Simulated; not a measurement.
# C₄H₁₂FGaN₂: single points with varied inputs

How do the results and run time of C₄H₁₂FGaN₂ respond when the settings are drawn wide?

The runs use an electronic-structure code, Gaussian basis; the settings change from run to run.

### Step 1. The relaxed structure

The geometry comes from an earlier relaxation with PBE0-D4 in a triple-zeta def2 set; it is a stationary point, not always the lowest conformer.

SMILES `C[N](C)[Ga]([F])[N](C)C`, 20 atoms, charge 0, spin multiplicity 1.

Atoms are counted from 1 here; the program's logs count them from 0.

Bond lengths: C1–N2 1.438 Å, C1–H9 1.091 Å, C1–H10 1.100 Å, C1–H11 1.100 Å, N2–C3 1.443 Å, N2–Ga4 1.805 Å, C3–H12 1.100 Å, C3–H13 1.091 Å, C3–H14 1.100 Å, Ga4–F5 1.765 Å, Ga4–N6 1.805 Å, N6–C7 1.438 Å, N6–C8 1.443 Å, C7–H15 1.100 Å, C7–H16 1.100 Å, C7–H17 1.091 Å, C8–H18 1.100 Å, C8–H19 1.091 Å and more. Angles: N2–C1–H9 111.5°, N2–C1–H10 111.6°, N2–C1–H11 111.5°, H9–C1–H10 107.5°, H9–C1–H11 107.4°, H10–C1–H11 107.1°, C1–N2–C3 113.4°, C1–N2–Ga4 126.1°, C3–N2–Ga4 120.5°, N2–C3–H12 111.3°, N2–C3–H13 110.7°, N2–C3–H14 111.4°, H12–C3–H13 108.0°, H12–C3–H14 107.3°, H13–C3–H14 108.0°, N2–Ga4–F5 113.3°, N2–Ga4–N6 133.5°, F5–Ga4–N6 113.3° and more.

### Step 2. rPW86-PBE/def2-mTZVPP

File in.yaml:

```yaml
crystal:
  periodic: [false, false, false]
  atoms:
    - {symbol: C, position_ang: [0.604886, -1.886070, 1.290330]}
    - {symbol: N, position_ang: [0.615638, -1.537788, -0.104801]}
    - {symbol: C, position_ang: [1.130605, -2.584992, -0.952974]}
    - {symbol: Ga, position_ang: [0.067212, 0.029144, -0.814302]}
    - {symbol: F, position_ang: [0.226260, 0.092826, -2.570976]}
    - {symbol: N, position_ang: [-0.608971, 1.544965, -0.104027]}
    - {symbol: C, position_ang: [-0.845844, 1.794581, 1.292159]}
    - {symbol: C, position_ang: [-0.967344, 2.654654, -0.953422]}
    - {symbol: H, position_ang: [0.205877, -1.075814, 1.902397]}
    - {symbol: H, position_ang: [1.616853, -2.110506, 1.658582]}
    - {symbol: H, position_ang: [-0.013327, -2.776239, 1.478348]}
    - {symbol: H, position_ang: [0.531842, -3.502976, -0.862981]}
    - {symbol: H, position_ang: [1.117880, -2.275710, -1.999009]}
    - {symbol: H, position_ang: [2.166259, -2.842494, -0.687424]}
    - {symbol: H, position_ang: [-1.907105, 2.005877, 1.489839]}
    - {symbol: H, position_ang: [-0.270633, 2.661192, 1.650111]}
    - {symbol: H, position_ang: [-0.562763, 0.938119, 1.905901]}
    - {symbol: H, position_ang: [-0.395441, 3.557601, -0.694622]}
    - {symbol: H, position_ang: [-0.769653, 2.419124, -2.000057]}
    - {symbol: H, position_ang: [-2.034029, 2.904105, -0.856973]}
basis:
  gaussian: {orbitals: def2-mTZVPP}
hamiltonian: {xc: {name: rPW86-PBE}}
```

The run is started by

```
dft run in.yaml --threads 4 --pin off --events-out ev --progress --plain --max-ram 66560MiB --backend cpu
```

The program printed:

```text
Functional definition: rPW86-PBE
  name "rPW86-PBE"
  cite "Murray, Lee & Langreth, J. Chem. Theory Comput. 5, 2754 (2009) doi:10.1021/ct900365q"
  cite "Perdew, Burke & Ernzerhof, Phys. Rev. Lett. 77, 3865 (1996) doi:10.1103/PhysRevLett.77.3865"
  parent pbe
  exchange = rpw86_x
  correlation = pbe_c
2267 factors; their error is unknown
mean field evaluation 1: about -62433.3117 eV, gradient 1.3e2 eV
mean field evaluation 2: about -62300.7724 eV, gradient 2.5e2 eV
mean field evaluation 4: about -62464.3351 eV, gradient 3.5e1 eV
mean field evaluation 8: about -62466.1281 eV, gradient 2.2e-1 eV
mean field evaluation 16: about -62466.0636 eV, gradient 4.8e-3 eV
mean field -62466.06356878 eV, -2295.5854951340 hartree, gradient 3.8e-5 eV, S^2 0.000000; 0 other end points of the search recorded, 0 dependent functions left out
reference -62466.06369849 eV, -2295.5854999008 hartree; 45, 45 occupied and 199, 199 virtual orbitals, 2267 factors
Total energy: -62466.06369849 eV, -2295.5854999008 hartree
```

Wall time 6.5 s (4 threads of AMD EPYC 7R13, shared host); peak memory 0.53 GiB.

### Step 3. RPA/aug-cc-pVTZ

Options: a grid of angular degree 11, correlated electrons set to all, the search for lower states set to full.

Changes to in.yaml since step 2:

```diff
@@ -24,3 +24,5 @@
 basis:
-  gaussian: {orbitals: def2-mTZVPP}
-hamiltonian: {xc: {name: rPW86-PBE}}
+  gaussian: {orbitals: aug-cc-pVTZ, final_grid: {core_spheres: 5, valence_spheres: 4, degree: 11}}
+hamiltonian: {xc: {name: HF}}
+correlation: {method: rpa, electrons: all}
+scf: {lower_state_search: full}
```

The run is started by

```
dft run in.yaml --threads 4 --pin off --events-out ev --progress --plain --max-ram 66560MiB --backend cuda --devices 0, --max-vram 37GiB
```

The program printed:

```text
Functional definition: HF
  name "HF"
  cite "Fock, Z. Phys. 61, 126 (1930) doi:10.1007/BF01340294"
  parent pbe
  exchange = exact_x
  correlation = 0
3759 factors; integrals over basis functions are off by at most 1.0e-3 eV
mean field evaluation 1: about -62313.2791 eV, gradient 6.0e1 eV
mean field evaluation 2: about -62313.4616 eV, gradient 6.0e1 eV
mean field evaluation 4: about -62321.3899 eV, gradient 6.0e0 eV
mean field evaluation 8: about -62321.5045 eV, gradient 3.5e-1 eV
mean field -62321.50554801 eV, -2290.2730858557 hartree, gradient 2.6e-6 eV, S^2 0.000000; 0 other end points of the search recorded, 0 dependent functions left out
reference -62321.50554801 eV, -2290.2730858557 hartree; 45, 45 occupied and 612, 612 virtual orbitals, 3759 factors
Total energy: -62380.06212391 eV, -2292.4250003288 hartree
```

Wall time 9.5 s (1 × H100 (card shared with other runs) with 4 threads of AMD EPYC 7R13, shared host); peak host memory 5.7 GiB.

### Step 4. PBE0/def2-mTZVPP

Set apart from the defaults: a grid of angular degree 23.

Changes to in.yaml since step 3:

```diff
@@ -24,5 +24,4 @@
 basis:
-  gaussian: {orbitals: aug-cc-pVTZ, final_grid: {core_spheres: 5, valence_spheres: 4, degree: 11}}
-hamiltonian: {xc: {name: HF}}
-correlation: {method: rpa, electrons: all}
-scf: {lower_state_search: full}
+  gaussian: {orbitals: def2-mTZVPP, final_grid: {core_spheres: 8, valence_spheres: 7, degree: 23}}
+hamiltonian: {xc: {name: PBE0}}
+output: {forces: true}
```

The run is started by

```
dft run in.yaml --threads 4 --pin off --events-out ev --progress --plain --max-ram 66560MiB --backend cpu
```

The program printed:

```text
Functional definition: PBE0
  name "PBE0"
  cite "Adamo & Barone, J. Chem. Phys. 110, 6158 (1999) doi:10.1063/1.478522"
  cite "Perdew, Burke & Ernzerhof, Phys. Rev. Lett. 77, 3865 (1996) doi:10.1103/PhysRevLett.77.3865"
  parent pbe
  parameter a = 0.25
  parameter kappa = 0.804
  parameter beta = 0.06672455060314922
  exchange = (1 - a)*pbe_x(kappa = kappa, mu = beta*pi^2/3) + a*exact_x
  correlation = pbe_c(beta = beta)
2252 factors; integrals over basis functions are off by at most 1.2e-3 eV
mean field evaluation 1: about -62387.3398 eV, gradient 9.5e1 eV
mean field evaluation 2: about -62363.1628 eV, gradient 1.4e2 eV
mean field evaluation 4: about -62405.0352 eV, gradient 7.0e0 eV
mean field evaluation 8: about -62405.4526 eV, gradient 1.2e0 eV
mean field evaluation 16: about -62405.4562 eV, gradient 3.9e-4 eV
mean field -62405.45621333 eV, -2293.3582159024 hartree, gradient 2.7e-5 eV, S^2 0.000000; 0 other end points of the search recorded, 0 dependent functions left out
the calculation of the forces begins
reference -62405.45624889 eV, -2293.3582172094 hartree; 45, 45 occupied and 199, 199 virtual orbitals, 2252 factors
Total energy: -62405.45624889 eV, -2293.3582172094 hartree
Atom 0 at     0.604886    -1.886070     1.290330 Å, force     0.016183    -0.057957     0.050108 eV/Å
Atom 1 at     0.615638    -1.537788    -0.104801 Å, force     0.012710    -0.033851     0.018149 eV/Å
Atom 2 at     1.130605    -2.584992    -0.952974 Å, force     0.029140    -0.071773    -0.012039 eV/Å
Atom 3 at     0.067212     0.029144    -0.814302 Å, force    -0.000753    -0.000535     0.038712 eV/Å
Atom 4 at     0.226260     0.092826    -2.570976 Å, force     0.013421     0.005280    -0.160798 eV/Å
Atom 5 at    -0.608971     1.544965    -0.104027 Å, force    -0.014631     0.033977     0.016804 eV/Å
Atom 6 at    -0.845844     1.794581     1.292159 Å, force    -0.027893     0.053469     0.050374 eV/Å
Atom 7 at    -0.967344     2.654654    -0.953422 Å, force    -0.027895     0.071880    -0.011491 eV/Å
Atom 8 at     0.205877    -1.075814     1.902397 Å, force    -0.008124     0.018176     0.015441 eV/Å
Atom 9 at     1.616853    -2.110506     1.658582 Å, force     0.013466     0.008337     0.008503 eV/Å
Atom 10 at    -0.013327    -2.776239     1.478348 Å, force    -0.016943    -0.004172     0.007025 eV/Å
Atom 11 at     0.531842    -3.502976    -0.862981 Å, force    -0.009399    -0.007737     0.000218 eV/Å
Atom 12 at     1.117880    -2.275710    -1.999009 Å, force    -0.001333     0.011588    -0.027738 eV/Å
Atom 13 at     2.166259    -2.842494    -0.687424 Å, force     0.012424     0.000020     0.001668 eV/Å
Atom 14 at    -1.907105     2.005877     1.489839 Å, force    -0.014976    -0.008718     0.006694 eV/Å
Atom 15 at    -0.270633     2.661192     1.650111 Å, force     0.015555     0.003111     0.009072 eV/Å
Atom 16 at    -0.562763     0.938119     1.905901 Å, force     0.006040    -0.019182     0.015313 eV/Å
Atom 17 at    -0.395441     3.557601    -0.694622 Å, force     0.009015     0.007306     0.002556 eV/Å
Atom 18 at    -0.769653     2.419124    -2.000057 Å, force     0.006801    -0.009338    -0.027818 eV/Å
Atom 19 at    -2.034029     2.904105    -0.856973 Å, force    -0.012808     0.000118    -0.000752 eV/Å
Dipole moment:    -0.049390    -0.019766     0.554514 e Å
```

It took 5.5 s on 4 threads of AMD EPYC 7R13, shared host; peak memory 0.91 GiB.

Largest force 0.161 eV/Å, dipole 2.68 D.

### Step 5. B97M-V/def2-TZVP

Set apart from the defaults: multiplicity 3, atoms shaken by 0.15 Å.

File in.yaml:

```yaml
crystal:
  periodic: [false, false, false]
  atoms:
    - {symbol: C, position_ang: [0.716401, -1.860550, 1.154565]}
    - {symbol: N, position_ang: [0.488538, -1.309066, -0.332303]}
    - {symbol: C, position_ang: [1.143970, -2.306160, -1.077065]}
    - {symbol: Ga, position_ang: [0.031394, 0.112102, -0.748358]}
    - {symbol: F, position_ang: [0.047389, 0.106951, -2.458677]}
    - {symbol: N, position_ang: [-0.503655, 1.444627, -0.101998]}
    - {symbol: C, position_ang: [-0.942202, 1.495434, 1.090155]}
    - {symbol: C, position_ang: [-1.048734, 2.627527, -0.962854]}
    - {symbol: H, position_ang: [0.110146, -1.043427, 1.959401]}
    - {symbol: H, position_ang: [1.525396, -2.051825, 1.878985]}
    - {symbol: H, position_ang: [0.003805, -2.378163, 1.493787]}
    - {symbol: H, position_ang: [0.157633, -3.384118, -0.788974]}
    - {symbol: H, position_ang: [1.203490, -2.251448, -1.969837]}
    - {symbol: H, position_ang: [1.998513, -2.858557, -0.542420]}
    - {symbol: H, position_ang: [-1.943267, 2.104661, 1.551094]}
    - {symbol: H, position_ang: [-0.198788, 2.639535, 1.386439]}
    - {symbol: H, position_ang: [-0.726597, 0.903863, 1.941864]}
    - {symbol: H, position_ang: [-0.471470, 3.335765, -0.549056]}
    - {symbol: H, position_ang: [-0.792988, 2.441361, -1.984277]}
    - {symbol: H, position_ang: [-2.151568, 2.880728, -0.918107]}
basis:
  gaussian: {orbitals: def2-TZVP}
magnetization: {spin_polarized: true, initial_magnetization: 2}
hamiltonian: {xc: {name: B97M-V}}
```

The run is started by

```
dft run in.yaml --threads 4 --pin off --events-out ev --progress --plain --max-ram 66560MiB --backend cuda --devices 0, --max-vram 37GiB
```

The program printed:

```text
Functional definition: B97M-V
  name "B97M-V"
  cite "Mardirossian & Head-Gordon, J. Chem. Phys. 142, 074111 (2015) doi:10.1063/1.4907719"
  cite "Becke, J. Chem. Phys. 107, 8554 (1997) doi:10.1063/1.475007"
  cite "Vydrov & Van Voorhis, J. Chem. Phys. 133, 244103 (2010) doi:10.1063/1.3521275"
  # Of w^i u^j: cxij and so on, Table III.
  parameter cx00 = 1.000
  parameter cx01 = 1.308
  parameter cx02 = 1.901
  parameter cx10 = 0.416
  parameter cx11 = 3.070
  parameter css00 = 1.000
  parameter css02 = -1.855
  parameter css10 = -5.668
  parameter css32 = -20.497
  parameter css42 = -20.364
  parameter cos00 = 1.000
  parameter cos01 = 1.573
  parameter cos03 = -6.298
  parameter cos10 = 2.535
  parameter cos32 = -6.427
  parameter b = 6.0
  parameter c = 0.01
  gx(w, u) = cx00 + cx01*u + cx02*u^2 + (cx10 + cx11*u)*w
  gss(w, u) = css00 + css02*u^2 + css10*w + (css32*w^3 + css42*w^4)*u^2
  gos(w, u) = cos00 + cos01*u + cos03*u^3 + cos10*w + cos32*w^3*u^2
  exchange = spin_sum(e_x_unif_s*gx(b97_w, b97_u_x))
  correlation = spin_sum(e_c_pw_mod_same_spin*gss(b97_w, b97_u_same))
      + integral(e_c_pw_mod_opposite_spin*gos(b97_w_opposite, b97_u_opposite)) + vv10(b, c)
2082 factors; their error is unknown
mean field evaluation 1: about -62366.1377 eV, gradient 8.1e1 eV
mean field evaluation 2: about -62075.3116 eV, gradient 2.0e2 eV
mean field evaluation 4: about -62383.7521 eV, gradient 4.6e1 eV
mean field evaluation 8: about -62396.9931 eV, gradient 8.8e0 eV
mean field evaluation 16: about -62397.8848 eV, gradient 1.2e-1 eV
mean field evaluation 32: about -62397.8273 eV, gradient 6.2e-5 eV
mean field evaluation 64: about -62397.1028 eV, gradient 4.0e0 eV
mean field -62397.82731949 eV, -2293.0778592249 hartree, gradient 1.3e-5 eV, S^2 2.005408; 6 other end points of the search recorded, 0 dependent functions left out
reference -62397.82740073 eV, -2293.0778622104 hartree; 46, 44 occupied and 291, 293 virtual orbitals, 2082 factors
Total energy: -62397.82740073 eV, -2293.0778622104 hartree
```

Run time: 20 s. Hardware: 1 × H100 (card shared with other runs) with 4 threads of AMD EPYC 7R13, shared host; peak host memory 1.2 GiB.

⟨S²⟩ 2.005.

### Step 6. wB97X-V/6-31G*

File in.yaml:

```yaml
crystal:
  periodic: [false, false, false]
  atoms:
    - {symbol: C, position_ang: [0.604886, -1.886070, 1.290330]}
    - {symbol: N, position_ang: [0.615638, -1.537788, -0.104801]}
    - {symbol: C, position_ang: [1.130605, -2.584992, -0.952974]}
    - {symbol: Ga, position_ang: [0.067212, 0.029144, -0.814302]}
    - {symbol: F, position_ang: [0.226260, 0.092826, -2.570976]}
    - {symbol: N, position_ang: [-0.608971, 1.544965, -0.104027]}
    - {symbol: C, position_ang: [-0.845844, 1.794581, 1.292159]}
    - {symbol: C, position_ang: [-0.967344, 2.654654, -0.953422]}
    - {symbol: H, position_ang: [0.205877, -1.075814, 1.902397]}
    - {symbol: H, position_ang: [1.616853, -2.110506, 1.658582]}
    - {symbol: H, position_ang: [-0.013327, -2.776239, 1.478348]}
    - {symbol: H, position_ang: [0.531842, -3.502976, -0.862981]}
    - {symbol: H, position_ang: [1.117880, -2.275710, -1.999009]}
    - {symbol: H, position_ang: [2.166259, -2.842494, -0.687424]}
    - {symbol: H, position_ang: [-1.907105, 2.005877, 1.489839]}
    - {symbol: H, position_ang: [-0.270633, 2.661192, 1.650111]}
    - {symbol: H, position_ang: [-0.562763, 0.938119, 1.905901]}
    - {symbol: H, position_ang: [-0.395441, 3.557601, -0.694622]}
    - {symbol: H, position_ang: [-0.769653, 2.419124, -2.000057]}
    - {symbol: H, position_ang: [-2.034029, 2.904105, -0.856973]}
basis:
  gaussian: {orbitals: "6-31G*"}
hamiltonian: {xc: {name: wB97X-V}}
output: {forces: true}
```

The run is started by

```
dft run in.yaml --threads 4 --pin off --events-out ev --progress --plain --max-ram 66560MiB --backend cpu
```

The program printed:

```text
Functional definition: wB97X-V
  name "wB97X-V"
  cite "Mardirossian & Head-Gordon, Phys. Chem. Chem. Phys. 16, 9904 (2014) doi:10.1039/C3CP54374A"
  cite "Becke, J. Chem. Phys. 107, 8554 (1997) doi:10.1063/1.475007"
  cite "Vydrov & Van Voorhis, J. Chem. Phys. 133, 244103 (2010) doi:10.1063/1.3521275"
  parameter omega = 0.3/bohr
  parameter cx = 0.167
  parameter cx1 = 0.603
  parameter cx2 = 1.194
  parameter css0 = 0.556
  parameter css1 = -0.257
  parameter cos0 = 1.219
  parameter cos1 = -1.850
  parameter b = 6.0
  parameter c = 0.01
  exchange = spin_sum(e_x_unif_sr(omega)*poly(b97_u_x, 1 - cx, cx1, cx2)) + cx*exact_x_sr(omega) + exact_x_lr(omega)
  correlation = spin_sum(e_c_pw_same_spin*poly(b97_u_same, css0, css1))
      + integral(e_c_pw_opposite_spin*poly(b97_u_opposite, cos0, cos1)) + vv10(b, c)
1675 factors; integrals over basis functions are off by at most 9.0e-4 eV
439 factors; integrals over basis functions are off by at most 3.4e-6 eV
mean field evaluation 1: about -62397.5447 eV, gradient 6.0e1 eV
mean field evaluation 2: about -62398.3004 eV, gradient 6.3e1 eV
mean field evaluation 4: about -62404.5543 eV, gradient 2.5e0 eV
mean field evaluation 8: about -62404.8360 eV, gradient 1.6e-1 eV
mean field evaluation 16: about -62404.8361 eV, gradient 1.9e-4 eV
mean field -62404.83608685 eV, -2293.3354266745 hartree, gradient 6.6e-5 eV, S^2 0.000000; 0 other end points of the search recorded, 0 dependent functions left out
the calculation of the forces begins
reference -62404.83608440 eV, -2293.3354265847 hartree; 45, 45 occupied and 119, 119 virtual orbitals, 1675 factors
Total energy: -62404.83608440 eV, -2293.3354265847 hartree
Atom 0 at     0.604886    -1.886070     1.290330 Å, force     0.016120    -0.116272     0.271966 eV/Å
Atom 1 at     0.615638    -1.537788    -0.104801 Å, force    -0.114358     0.303969    -0.071210 eV/Å
Atom 2 at     1.130605    -2.584992    -0.952974 Å, force     0.103814    -0.217793    -0.151909 eV/Å
Atom 3 at     0.067212     0.029144    -0.814302 Å, force     0.031826     0.012453    -0.322430 eV/Å
Atom 4 at     0.226260     0.092826    -2.570976 Å, force    -0.015004    -0.006052     0.151843 eV/Å
Atom 5 at    -0.608971     1.544965    -0.104027 Å, force     0.126591    -0.298154    -0.072559 eV/Å
Atom 6 at    -0.845844     1.794581     1.292159 Å, force    -0.066640     0.096167     0.272566 eV/Å
Atom 7 at    -0.967344     2.654654    -0.953422 Å, force    -0.076930     0.228055    -0.151597 eV/Å
Atom 8 at     0.205877    -1.075814     1.902397 Å, force    -0.061403     0.129171     0.077404 eV/Å
Atom 9 at     1.616853    -2.110506     1.658582 Å, force     0.125312    -0.021442     0.032505 eV/Å
Atom 10 at    -0.013327    -2.776239     1.478348 Å, force    -0.078567    -0.104810     0.011413 eV/Å
Atom 11 at     0.531842    -3.502976    -0.862981 Å, force    -0.083837    -0.104594     0.014826 eV/Å
Atom 12 at     1.117880    -2.275710    -1.999009 Å, force    -0.018483     0.083537    -0.137636 eV/Å
Atom 13 at     2.166259    -2.842494    -0.687424 Å, force     0.127796    -0.018416     0.038103 eV/Å
Atom 14 at    -1.907105     2.005877     1.489839 Å, force    -0.129140     0.020775     0.012466 eV/Å
Atom 15 at    -0.270633     2.661192     1.650111 Å, force     0.075457     0.102551     0.031472 eV/Å
Atom 16 at    -0.562763     0.938119     1.905901 Å, force     0.046984    -0.135058     0.077651 eV/Å
Atom 17 at    -0.395441     3.557601    -0.694622 Å, force     0.079855     0.101782     0.037089 eV/Å
Atom 18 at    -0.769653     2.419124    -2.000057 Å, force     0.043422    -0.073561    -0.137730 eV/Å
Atom 19 at    -2.034029     2.904105    -0.856973 Å, force    -0.132815     0.017691     0.015768 eV/Å
Dipole moment:    -0.045476    -0.018201     0.511389 e Å
```

Wall time 10 s (4 threads of AMD EPYC 7R13, shared host); peak memory 0.77 GiB.

Largest force 0.332 eV/Å, dipole 2.47 D.

(Continued in part 2 of 2.)
